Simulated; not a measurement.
**MgI2: further runs on a relaxed guess**

The task, for MgI2: see whether it has a gap, which orbitals make up the states near it and how charge is shared, tighten the relaxation, test it by its phonons and locate the band edges and the effective masses.

Method: DFT PBE, scalar-relativistic, plane waves, PAW.

1 further run of the same task is left out (it didn't finish).

## (1) The structure to begin with

Symmetry: P-4m2, No. 115, tetragonal system. The conventional cell has a = 4.402 Å, b = 4.402 Å, c = 29.935 Å, α = 90.00°, β = 90.00°, γ = 90.00°. Mg (site symmetry -4m2) has 4 I at 2.77 Å as nearest neighbours. I (site symmetry 2mm) is surrounded by 2 Mg at 2.77 Å.

Coordinates:

```
Mg I
1.0
     4.40182    0.00000    0.00000
     0.00000    4.40182    0.00000
     0.00000    0.00000   29.93452
Mg I
1 2
Direct
  0.50000 0.50000 0.30066
  0.00000 0.50000 0.35681
  0.50000 0.00000 0.24450
```

It is the end of an earlier relaxation with the same method, from a generated guess; it is a trial structure. At a tolerance of 0.02 Å it has layer group p-4m2 (No. 59); it has 6.46 Å²/atom, an uncorrected energy of -1.03 eV/atom over the elements.

Only a and b are periodic; c spans vacuum, so the box's volume, pressure and space group aren't properties of the sheet.

## (2) Static run: bands, density of states and charges

Input file input.yaml:

```yaml
crystal:
  lattice:
    - [4.4018165379, 0.0, 0.0]
    - [0.0, 4.4018165379, 0.0]
    - [0.0, 0.0, 29.93451808]
  atoms:
    - { symbol: Mg, position: [0.5, 0.5, 0.3006562516] }
    - { symbol: I, position: [0.0, 0.5, 0.3568091179] }
    - { symbol: I, position: [0.5, 0.0, 0.2445033853] }
  periodic: [true, true, false]
basis:
  ecutwfc: 420
kpoints:
  mp_grid: { grid: [6, 6, 1] }
  band_path:
    path: [[0.0, 0.0, 0.0], [0.0, 0.5, 0.0], [0.5, 0.5, 0.0], [0.0, 0.0, 0.0]]
    npoints: 14
hamiltonian:
  xc: pbe
scf:
  occupations: { method: gaussian, width: 0.02 }
  n_extra_bands: 7
output:
  forces: true
  stress: true
  eigenvalues: true
  populations: true
  dos: { projected: true, de: 0.02, nscf_kmesh: { grid: [9, 9, 1] } }
  bader: true
  write_density: true
  write_potential: true
  elf: true
  volumetric_format: npy
```

Command:

```
dft run input.yaml --threads 1 --pin off --max-ram 2048MiB --backend cpu --events-out ev --progress --plain --runs-dir out
```

What it wrote:

```text
Warning: RAYON_NUM_THREADS=1 ignored (pool sized by the plan → 1); use --threads N
scf.n_extra_bands = 7 over 22 filled bands (N_el = 44.0): the run solves 29 bands
Engine: dft, x86_64-unknown-linux-gnu
Pseudopotentials: kind: paw
Pseudopotential: Mg, paw, valence charge 10, recommended cutoff 420 eV (normal), Mg.paw
Pseudopotential: I, paw, valence charge 17, recommended cutoff 420 eV (normal), I.paw
Functional definition: PBE
  parameter kappa = 0.804
  parameter beta = 0.06672455060314922
  exchange = pbe_x(kappa = kappa, mu = beta*pi^2/3)
  correlation = pbe_c(beta = beta)
Crystal: 3 atoms, lattice volume = 580.011 Å³
Basis set: ecut = 420 eV, 11437 PW (Γ), exchange–correlation on 60×60×432 points (8 copies of the dense FFT grid, shifted against one another)
Bands: 29, of which v1, the nominal top of the filled ones, is band 22 counted from 1 (21 counted from 0)
Symmetry: 8 space group operations
Space group: P-4m2 (ITA 115), of the structure as read, at distance tolerance 8.3e-5 Å
k-points: 10 of 36
Non-local potential: Mg, projectors of the file, l = 0: 3, l = 1: 2, l = 2: 1
Non-local potential: I, projectors of the file, l = 0: 2, l = 1: 2, l = 2: 2, l = 3: 2
PAW form: soft (Blöchl's): semilocal exchange-correlation on the pseudo side does not see the compensation charge
PAW one-centre angular grid: Mg, 110 points (default); XC on 64 Gauss nodes
PAW one-centre angular grid: I, 590 points (default); XC on 64 Gauss nodes
Initial density: superposition of atomic densities (neutral atoms: chi_scale 0, normalization atom), corrected by the library's trained network
Initial wavefunctions: pseudopotential atomic-orbital guess
Functional: x = pbe(κ = 0.804, μ = 0.2195149727645171), c = pbe(β = 0.06672455060314922)
SCF iter   1: F=—  HF=-16952.691502 eV  |F-HF|=—  |Δ(HF+E_count)|=         —  Δρ=3.49e-4  dr2=2.49e-3  ethr=1.77e-3  ⟨swp⟩=15.9  Hψ=2173  notcnv=0
preconditioner: auto → Resta (q_TF=auto, 1.775 Å⁻¹)  ε∞=1.4  [insulator: Δε(μ)=3.581 eV  Ē_g=10.122 eV  σ=0.020 eV  W_gap=1.00  n_scr=60 (ndim 8)  ℏωp=6.2 eV  f_vac=0.768  D(μ)=0.00/eV (n_scr^D=0)  ε∞_Penn≈1.4  vacuum switching on, ρ_ref=7.4e-3 e/Å³]
SCF iter   2: F=—  HF=-16952.693413 eV  |F-HF|=—  |Δ(HF+E_count)|=   1.91e-3  Δρ=3.40e-4  dr2=3.49e-3  ethr=5.67e-6  ⟨swp⟩=5.1  Hψ=869  notcnv=0  defer=25
SCF iter   3: F=—  HF=-16952.692804 eV  |F-HF|=—  |Δ(HF+E_count)|=   6.09e-4  Δρ=1.60e-4  dr2=5.61e-4  ethr=5.67e-6  ⟨swp⟩=2.3  Hψ=364  notcnv=0  defer=25
SCF iter   4: F=—  HF=-16952.692978 eV  |F-HF|=—  |Δ(HF+E_count)|=   1.73e-4  Δρ=4.87e-5  dr2=3.43e-5  ethr=1.28e-6  ⟨swp⟩=3.4  Hψ=442  notcnv=0  defer=25
SCF iter   5: F=—  HF=-16952.692998 eV  |F-HF|=—  |Δ(HF+E_count)|=   2.06e-5  Δρ=2.29e-5  dr2=1.26e-5  ethr=7.81e-8  ⟨swp⟩=3.1  Hψ=549  notcnv=0  defer=25
SCF iter   6: F=—  HF=-16952.692996 eV  |F-HF|=—  |Δ(HF+E_count)|=   2.18e-6  Δρ=5.54e-6  dr2=7.55e-7  ethr=2.87e-8  ⟨swp⟩=2.0  Hψ=325  notcnv=0  defer=25
SCF iter   7: F=-16952.692996 eV  HF=-16952.692996 eV  |F-HF|=4.03e-8  |Δ(HF+E_count)|=   2.08e-7  Δρ=1.38e-6  dr2=6.52e-8  ethr=2.27e-10  ⟨swp⟩=43.3  Hψ=3134  notcnv=0
SCF 1 converged in 7 iterations: F = -16952.692996 eV  dr2 = 6.52e-8
NSCF: frozen V_eff on 43 k-points
NSCF: frozen V_eff on 15 k-points
WARN: The output density's exchange-correlation potential varies sharply where the density is thin. Do not read a vacuum level from v_tot or v_xc, or from such a field of the output density. On a cell that repeats whose density bears no net charge and no dipole along the vacuum's axis use v_es (v_loc + v_h of the components); under efield.dipole_correction with no amplitude use v_es + v_field, which holds any external_charges[].barrier, or the levels of the report's work_function block, which leave it out; under a non-zero efield.amplitude the vacuum is tilted and has no level; on a cell that repeats and bears such a dipole with no correction it is tilted too, and efield.dipole_correction with no amplitude gives each side of its ramp a level where efield: is served; in a cell that repeats whose density bears a net charge (total_charge, or a fill off its count) it is curved and has none; of a slab under crystal.periodic whose density bears no net charge use v_es, which has a level on each side, short of where the two are joined; of another it falls or rises all the way out and has none; of a slab beside external_charges read slab_vacuum_level instead, which it has where they leave it neutral. The grid or the basis barely resolves most such structure, and the values can differ between equally converged runs; as a rule a tighter scf.convergence.dr2_threshold does not remove it. Where the density itself ripples (under the LDA too) a higher basis.ecutwfc lessens it. The files hold the spikes' plane waves up to the density's cutoff. Files: v_tot_of_output_density and the like, and their columns of v_z.tsv (output.write_potential); v_xc_of_output_density and the like, and their columns of v_comp_z.tsv (output.write_potential_components). Measured: with its Gaussian average of σ = 0.25 Å subtracted twice, the exchange-correlation potential is over 0.1 eV at 33 of the grid points where the equally averaged density (valence and model cores) is under 1e-3 e/Å³, and 0.351 eV at the most among them, at an averaged density of 8.5e-4 e/Å³. The input density's (outcome.potential() and, of a run that writes arrays, v_tot and v_xc) is over 0.1 eV, so measured, at 31 points of its own thin density, 0.343 eV at the most. See output.write_potential in the manual, Limitations
SCF converged after 7 iterations
Free energy (F): -16952.692996 eV
Harris-Foulkes:  -16952.692996 eV  (|F-HF|=4.03e-8)
Internal energy: -16952.692996 eV  (E = F + TS)
E sigma→0 (E₀):  -16952.692996 eV
Fermi energy:    -4.614076 eV
--- Per-component energies (eV) ---
  E_band       = -1612.488552
  E_kinetic    = 452.040632
  E_local      = -57757.282318  (includes V_loc(G=0)·N_el)
  E_nonlocal   = -85.124202
  E_hartree    = 28467.551326
  E_xc         = -283.973433
  E_vxc        = -292.996943  (∫ρ·V_xc dr)
  E_paw        = -9926.617562  (= ΣΔE_a)
  E_vpaw       = -864.257724  (= ΣTr[D̂ρ^β])
  E_aug_tail   = -0.000019  (compensation charges beyond the density's cutoff)
  E_ewald      = 22180.712580
  E_smearing   = -0.000000  (= −TS)
  E_closure    = 0.000000  (closes the sum)
  Σ components = -16952.692996   (vs F -16952.692996, Δ=0.00e0)
--- Forces (eV/Å), atoms counted from 1 ---
  atom   1  Mg    -0.00000000     0.00000000     0.00000000
  atom   2  I      0.00000000     0.00000000     0.00403533
  atom   3  I      0.00000000     0.00000000    -0.00403533
  max |Σ_I F_I| component: 4.04e-28 eV/Å
--- 2D stress c σ (N/m, compression-positive) ---
       -0.012801       0.000000       0.000000
        0.000000      -0.012801       0.000000
        0.000000       0.000000       0.000000
  P = ½ c Tr σ = -0.0128 N/m
--- Band table (eV; the first three rows and the last of 10) ---
  k-point 0: bands = ["-81.5241", "-49.8912", "-49.8912", "-49.8908", "-49.8904", "-49.8253", "-49.8252", "-49.7904", "-49.7904", "-49.7807", "-49.7805", "-48.2817", "-48.2754", "-48.2754", "-17.8047", "-17.5218", "-8.7473", "-7.5554", "-7.5554", "-7.2809", "-6.5523", "-6.5523", "-2.8280", "-2.0795", "-0.6172 (-0.6180°)", "-0.4584 (-0.4623°)", "0.1329", "0.6642", "0.9198"]
  k-point 1: bands = ["-81.5241", "-49.8912", "-49.8912", "-49.8907", "-49.8904", "-49.8253", "-49.8253", "-49.7904", "-49.7904", "-49.7807", "-49.7805", "-48.2816", "-48.2756", "-48.2754", "-17.7528", "-17.5034", "-8.7809", "-7.9954", "-7.5106", "-7.2927", "-6.8435", "-6.5154", "-2.4558", "-1.5040 (-1.5040°)", "-0.5496 (-0.5502°)", "-0.2338 (-0.2368°)", "0.3649", "0.6180", "0.9504"]
  k-point 2: bands = ["-81.5241", "-49.8912", "-49.8911", "-49.8905", "-49.8902", "-49.8253", "-49.8253", "-49.7904", "-49.7904", "-49.7807", "-49.7804", "-48.2816", "-48.2761", "-48.2754", "-17.6339", "-17.4770", "-9.1907", "-8.2421", "-7.5537", "-7.4166", "-7.1123", "-6.4393", "-2.1875", "-0.7058 (-0.7058°)", "-0.4639 (-0.4639°)", "0.3131 (0.3112°)", "0.6457 (0.6458°)", "0.7737", "1.1418"]
  k-point 9: bands = ["-81.5241", "-49.8911", "-49.8906", "-49.8901", "-49.8901", "-49.8254", "-49.8254", "-49.7905", "-49.7903", "-49.7804", "-49.7804", "-48.2814", "-48.2763", "-48.2763", "-17.3762", "-17.3762", "-9.5300", "-8.4636", "-7.8544", "-7.5924", "-7.5924", "-7.2304", "-1.6450", "-1.6450", "-1.6195", "0.2509", "1.7812", "2.1623", "2.1623"]
  ° read free of the cell's end (the report's vacuum.weakly_bound_levels)
--- Löwdin populations: 3 sites ---
  site symbol       q [e]
     0     Mg      8.6289
     1      I     17.5911
     2      I     17.5911
  spilling = 0.004294 (of n_electrons = 44.000000)
--- Bader charges: 3 sites ---
  site symbol  charge [e]  shift [e]
     0     Mg      1.5948     0.0007
     1      I     -0.7974     0.0003
     2      I     -0.7974     0.0003
  estimated error of the sums over rays = 2.7e-4 e
```

It took 83 s on 1 thread of Intel Xeon Platinum 8488C (Sapphire Rapids), shared host; peak memory 0.83 GiB.

Site by site:

```
atom  Löwdin electrons  Bader charge (e)  Bader volume (Å³)
 Mg1              8.63             +1.59                8.0
  I2             17.59             -0.80               58.1
  I3             17.59             -0.80               58.1
```

The Löwdin counts miss 0.19 of the 44 electrons, which the atomic orbitals do not span, so they are no charges.

bands.tsv at the labelled points (eV, zero at the valence-band top; the bands nearest the gap):

```tsv
point	band 19	band 20	band 21	band 22	band 23	band 24	band 25	band 26
Γ	-1.15	-0.88	-0.15	-0.15	3.57	4.32	5.78	5.94
X	-1.17	-0.97	-0.84	0.00	4.22	5.88	6.09	6.84
M	-1.45	-1.19	-1.19	-0.83	4.75	4.75	4.78	6.65
Γ	-1.15	-0.88	-0.15	-0.15	3.57	4.32	5.78	5.94
```

Highest filled and lowest empty level along the path:

```
distance (1/Å)  highest filled (eV)  lowest empty (eV)
          0.00                -0.15               3.57
          0.20                -0.12               3.88
          0.41                -0.06               4.17
          0.61                -0.01               4.22
          0.82                -0.06               4.35
          1.02                -0.44               4.87
          1.22                -0.73               4.83
          1.43                -0.83               4.75
          1.72                -0.64               4.97
          2.00                -0.38               4.88
          2.29                -0.19               3.78
```

States per cell in windows of 1 eV, from dos.tsv and pdos.tsv (zero at the valence-band top):

```
from  to  total  Mg 3s  I 5p
  -3  -2   1.73   0.36  1.30
  -2  -1   5.59   0.03  5.43
  -1   0   4.24   0.00  4.21
   0   1   0.05   0.00  0.05
   1   2   0.00   0.00  0.00
   2   3   0.00   0.00  0.00
   3   4   0.15   0.09  0.03
   4   5   2.07   0.89  0.39
   5   6   3.49   0.19  0.13
   6   7   3.29   0.04  0.04
```

The solved bands begin to run out at 7.2 eV, so nothing above is shown.

Below -3 eV lie 32 or so more states.

Density in a lattice plane of the grid's cell (edges 4.40 and 29.93 Å, at 0.500 of the third edge), which holds Mg and I.

Ten even steps from '0' (0.00 e/Å³) to '9' (27.48 e/Å³):
```
000000
000000
000000
000000
000000
000000
000000
000000
000000
000000
000000
000000
500000
000900
000000
000000
000000
000000
000000
000000
```
Columns run along the first of these edges and rows up along the second, over one cell in 6 and 20 even steps from the bottom left corner. Atoms in the plane (fractional): Mg at (0.50, 0.30), I at (0.00, 0.36).

ELF in the same plane.

Ten even steps from '0' (0.00) to '9' (0.81):
```
000000
000000
000000
000000
000000
000000
000000
000000
000000
000000
100000
994049
368186
762226
000100
000000
000000
000000
000000
000000
```
Columns run along the first of these edges and rows up along the second, over one cell in 6 and 20 even steps from the bottom left corner. Atoms in the plane (fractional): Mg at (0.50, 0.30), I at (0.00, 0.36).

Both are smooth fields of the valence electrons: close to the nuclei they are not physical.

The highest ELF values outside the cores: 0.83 beside I, off the lines to its neighbours, 1.4 Å from I; 0.82 on the I–Mg line, 1.3 Å from I.

## (3) Changed: ecutwfc 250 eV, accuracy low

Input file input.yaml:

```yaml
crystal:
  lattice:
    - [4.4018165379, 0.0, 0.0]
    - [0.0, 4.4018165379, 0.0]
    - [0.0, 0.0, 29.93451808]
  atoms:
    - { symbol: Mg, position: [0.5, 0.5, 0.3006562516] }
    - { symbol: I, position: [0.0, 0.5, 0.3568091179] }
    - { symbol: I, position: [0.5, 0.0, 0.2445033853] }
  periodic: [true, true, false]
basis:
  ecutwfc: "250 eV"
kpoints:
  mp_grid: { grid: [6, 6, 1] }
hamiltonian:
  xc: pbe
scf:
  occupations: { method: gaussian, width: 0.02 }
output:
  forces: true
  eigenvalues: true
  stress: true
accuracy: low
```

Command:

```
dft run input.yaml --threads 1 --pin off --max-ram 2048MiB --backend cpu --events-out ev --progress --plain --runs-dir out
```

What it wrote:

```text
Warning: basis.ecutwfc = 250 eV is below the records' recommended 420 eV, and the density's cutoff is lower with it unless basis.ecutrho_ratio is high enough to keep the records' density cutoff: compare with a run at a higher cutoff
Warning: RAYON_NUM_THREADS=1 ignored (pool sized by the plan → 1); use --threads N
Engine: dft, x86_64-unknown-linux-gnu
Pseudopotentials: kind: paw
Pseudopotential: Mg, paw, valence charge 10, recommended cutoff 420 eV (normal), Mg.paw
Pseudopotential: I, paw, valence charge 17, recommended cutoff 420 eV (normal), I.paw
Functional definition: PBE
  parameter kappa = 0.804
  parameter beta = 0.06672455060314922
  exchange = pbe_x(kappa = kappa, mu = beta*pi^2/3)
  correlation = pbe_c(beta = beta)
Crystal: 3 atoms, lattice volume = 580.011 Å³
Basis set: ecut = 250 eV, 5217 PW (Γ), exchange–correlation on 48×48×320 points (8 copies of the dense FFT grid, shifted against one another)
Bands: 27, of which v1, the nominal top of the filled ones, is band 22 counted from 1 (21 counted from 0)
Symmetry: 8 space group operations
Space group: P-4m2 (ITA 115), of the structure as read, at distance tolerance 8.3e-5 Å
k-points: 10 of 36
Non-local potential: Mg, projectors of the file, l = 0: 3, l = 1: 2, l = 2: 1
Non-local potential: I, projectors of the file, l = 0: 2, l = 1: 2, l = 2: 2, l = 3: 2
PAW form: soft (Blöchl's): semilocal exchange-correlation on the pseudo side does not see the compensation charge
PAW one-centre angular grid: Mg, 110 points (default); XC on 64 Gauss nodes
PAW one-centre angular grid: I, 590 points (default); XC on 64 Gauss nodes
Initial density: superposition of atomic densities (neutral atoms: chi_scale 0, normalization atom), corrected by the library's trained network
Initial wavefunctions: pseudopotential atomic-orbital guess
Functional: x = pbe(κ = 0.804, μ = 0.2195149727645171), c = pbe(β = 0.06672455060314922)
SCF iter   1: F=—  HF=-16950.570002 eV  |F-HF|=—  |Δ(HF+E_count)|=         —  Δρ=3.17e-3  dr2=2.39e-2  ethr=1.77e-3  ⟨swp⟩=17.2  Hψ=1886  notcnv=0
preconditioner: auto → Resta (q_TF=auto, 1.775 Å⁻¹)  ε∞=1.4  [insulator: Δε(μ)=3.568 eV  Ē_g=9.634 eV  σ=0.020 eV  W_gap=1.00  n_scr=60 (ndim 8)  ℏωp=6.2 eV  f_vac=0.764  D(μ)=0.00/eV (n_scr^D=0)  ε∞_Penn≈1.4  vacuum switching on, ρ_ref=6.7e-3 e/Å³]
SCF iter   2: F=—  HF=-16950.543875 eV  |F-HF|=—  |Δ(HF+E_count)|=   2.61e-2  Δρ=1.09e-3  dr2=4.77e-3  ethr=5.42e-5  ⟨swp⟩=4.1  Hψ=678  notcnv=0  defer=11
SCF iter   3: F=—  HF=-16950.543443 eV  |F-HF|=—  |Δ(HF+E_count)|=   4.31e-4  Δρ=4.76e-4  dr2=3.09e-3  ethr=1.08e-5  ⟨swp⟩=3.5  Hψ=598  notcnv=0  defer=10
SCF iter   4: F=—  HF=-16950.542863 eV  |F-HF|=—  |Δ(HF+E_count)|=   5.81e-4  Δρ=1.55e-4  dr2=7.14e-5  ethr=7.02e-6  ⟨swp⟩=3.3  Hψ=532  notcnv=0  defer=10
SCF iter   5: F=—  HF=-16950.542922 eV  |F-HF|=—  |Δ(HF+E_count)|=   5.93e-5  Δρ=2.90e-5  dr2=6.77e-6  ethr=1.62e-7  ⟨swp⟩=2.6  Hψ=377  notcnv=0  defer=10
SCF iter   6: F=—  HF=-16950.542923 eV  |F-HF|=—  |Δ(HF+E_count)|=   9.72e-7  Δρ=7.01e-6  dr2=2.46e-7  ethr=1.54e-8  ⟨swp⟩=2.3  Hψ=345  notcnv=0  defer=10
SCF iter   7: F=-16950.542924 eV  HF=-16950.542923 eV  |F-HF|=4.81e-8  |Δ(HF+E_count)|=   5.68e-7  Δρ=1.35e-6  dr2=9.14e-9  ethr=2.27e-10  ⟨swp⟩=17.1  Hψ=1328  notcnv=0
SCF 1 converged in 7 iterations: F = -16950.542924 eV  dr2 = 9.14e-9
SCF converged after 7 iterations
Free energy (F): -16950.542924 eV
Harris-Foulkes:  -16950.542923 eV  (|F-HF|=4.81e-8)
Internal energy: -16950.542924 eV  (E = F + TS)
E sigma→0 (E₀):  -16950.542924 eV
Fermi energy:    -4.641634 eV
--- Per-component energies (eV) ---
  E_band       = -1620.433002
  E_kinetic    = 463.917454
  E_local      = -57754.702468  (includes V_loc(G=0)·N_el)
  E_nonlocal   = -91.082368
  E_hartree    = 28463.396220
  E_xc         = -285.883804
  E_vxc        = -295.333782  (∫ρ·V_xc dr)
  E_paw        = -9926.908913  (= ΣΔE_a)
  E_vpaw       = -870.039470  (= ΣTr[D̂ρ^β])
  E_aug_tail   = 0.008376  (compensation charges beyond the density's cutoff)
  E_ewald      = 22180.712580
  E_smearing   = -0.000000  (= −TS)
  E_closure    = 0.000000  (closes the sum)
  Σ components = -16950.542924   (vs F -16950.542924, Δ=0.00e0)
--- Forces (eV/Å), atoms counted from 1 ---
  atom   1  Mg     0.00000000     0.00000000     0.00000000
  atom   2  I      0.00000000     0.00000000    -0.00259776
  atom   3  I     -0.00000000     0.00000000     0.00259776
  max |Σ_I F_I| component: 4.65e-25 eV/Å
--- 2D stress c σ (N/m, compression-positive) ---
       -0.040899       0.000000       0.000000
        0.000000      -0.040899       0.000000
        0.000000       0.000000       0.000000
  P = ½ c Tr σ = -0.0409 N/m
--- Band table (eV; the first three rows and the last of 10) ---
  k-point 0: bands = ["-81.7405", "-50.1954", "-50.1880", "-50.1851", "-50.1851", "-50.1176", "-50.1068", "-50.0853", "-50.0798", "-50.0798", "-50.0777", "-48.4873", "-48.4829", "-48.4829", "-17.8545", "-17.5785", "-8.7691", "-7.5771", "-7.5771", "-7.2985", "-6.5716", "-6.5716", "-2.8616", "-2.1069", "-0.6498 (-0.6514°)", "-0.5215", "0.0158"]
  k-point 1: bands = ["-81.7404", "-50.1914", "-50.1853", "-50.1852", "-50.1824", "-50.1148", "-50.1066", "-50.0829", "-50.0805", "-50.0794", "-50.0753", "-48.4871", "-48.4830", "-48.4813", "-17.8039", "-17.5589", "-8.8023", "-8.0157", "-7.5321", "-7.3114", "-6.8620", "-6.5350", "-2.4869", "-1.5318 (-1.5317°)", "-0.5851 (-0.5863°)", "-0.2849", "0.2516"]
  k-point 2: bands = ["-81.7404", "-50.1917", "-50.1830", "-50.1824", "-50.1734", "-50.1268", "-50.1196", "-50.0815", "-50.0804", "-50.0798", "-50.0617", "-48.4867", "-48.4841", "-48.4801", "-17.6871", "-17.5317", "-9.2105", "-8.2626", "-7.5728", "-7.4383", "-7.1307", "-6.4602", "-2.2134", "-0.7297 (-0.7297°)", "-0.4894 (-0.4892°)", "0.2657", "0.6303"]
  k-point 9: bands = ["-81.7399", "-50.1914", "-50.1829", "-50.1670", "-50.1670", "-50.0898", "-50.0866", "-50.0866", "-50.0822", "-50.0545", "-50.0545", "-48.4895", "-48.4747", "-48.4747", "-17.4299", "-17.4299", "-9.5461", "-8.4817", "-7.8706", "-7.6141", "-7.6141", "-7.2462", "-1.6650", "-1.6650", "-1.6304", "0.2365", "1.7660"]
  ° read free of the cell's end (the report's vacuum.weakly_bound_levels)
```

Wall time 6.3 s (1 thread of Intel Xeon Platinum 8488C (Sapphire Rapids), shared host); peak memory 0.46 GiB.

```
    run     ending    energy change  gap (eV)  force (eV/Å)  cycles   time
 step 2  converged                0      3.57          0.00       7   83 s
variant  converged  +716.7 meV/atom      3.56          0.00       7  6.3 s
```

Changing the cutoff and accuracy level moves the energy by +716.7 meV/atom. The log warns that the cutoff is under what these potentials recommend, so the shift holds truncation error. These settings are too coarse to quote as the system's properties.

(Part 1 of 3 ends here.)
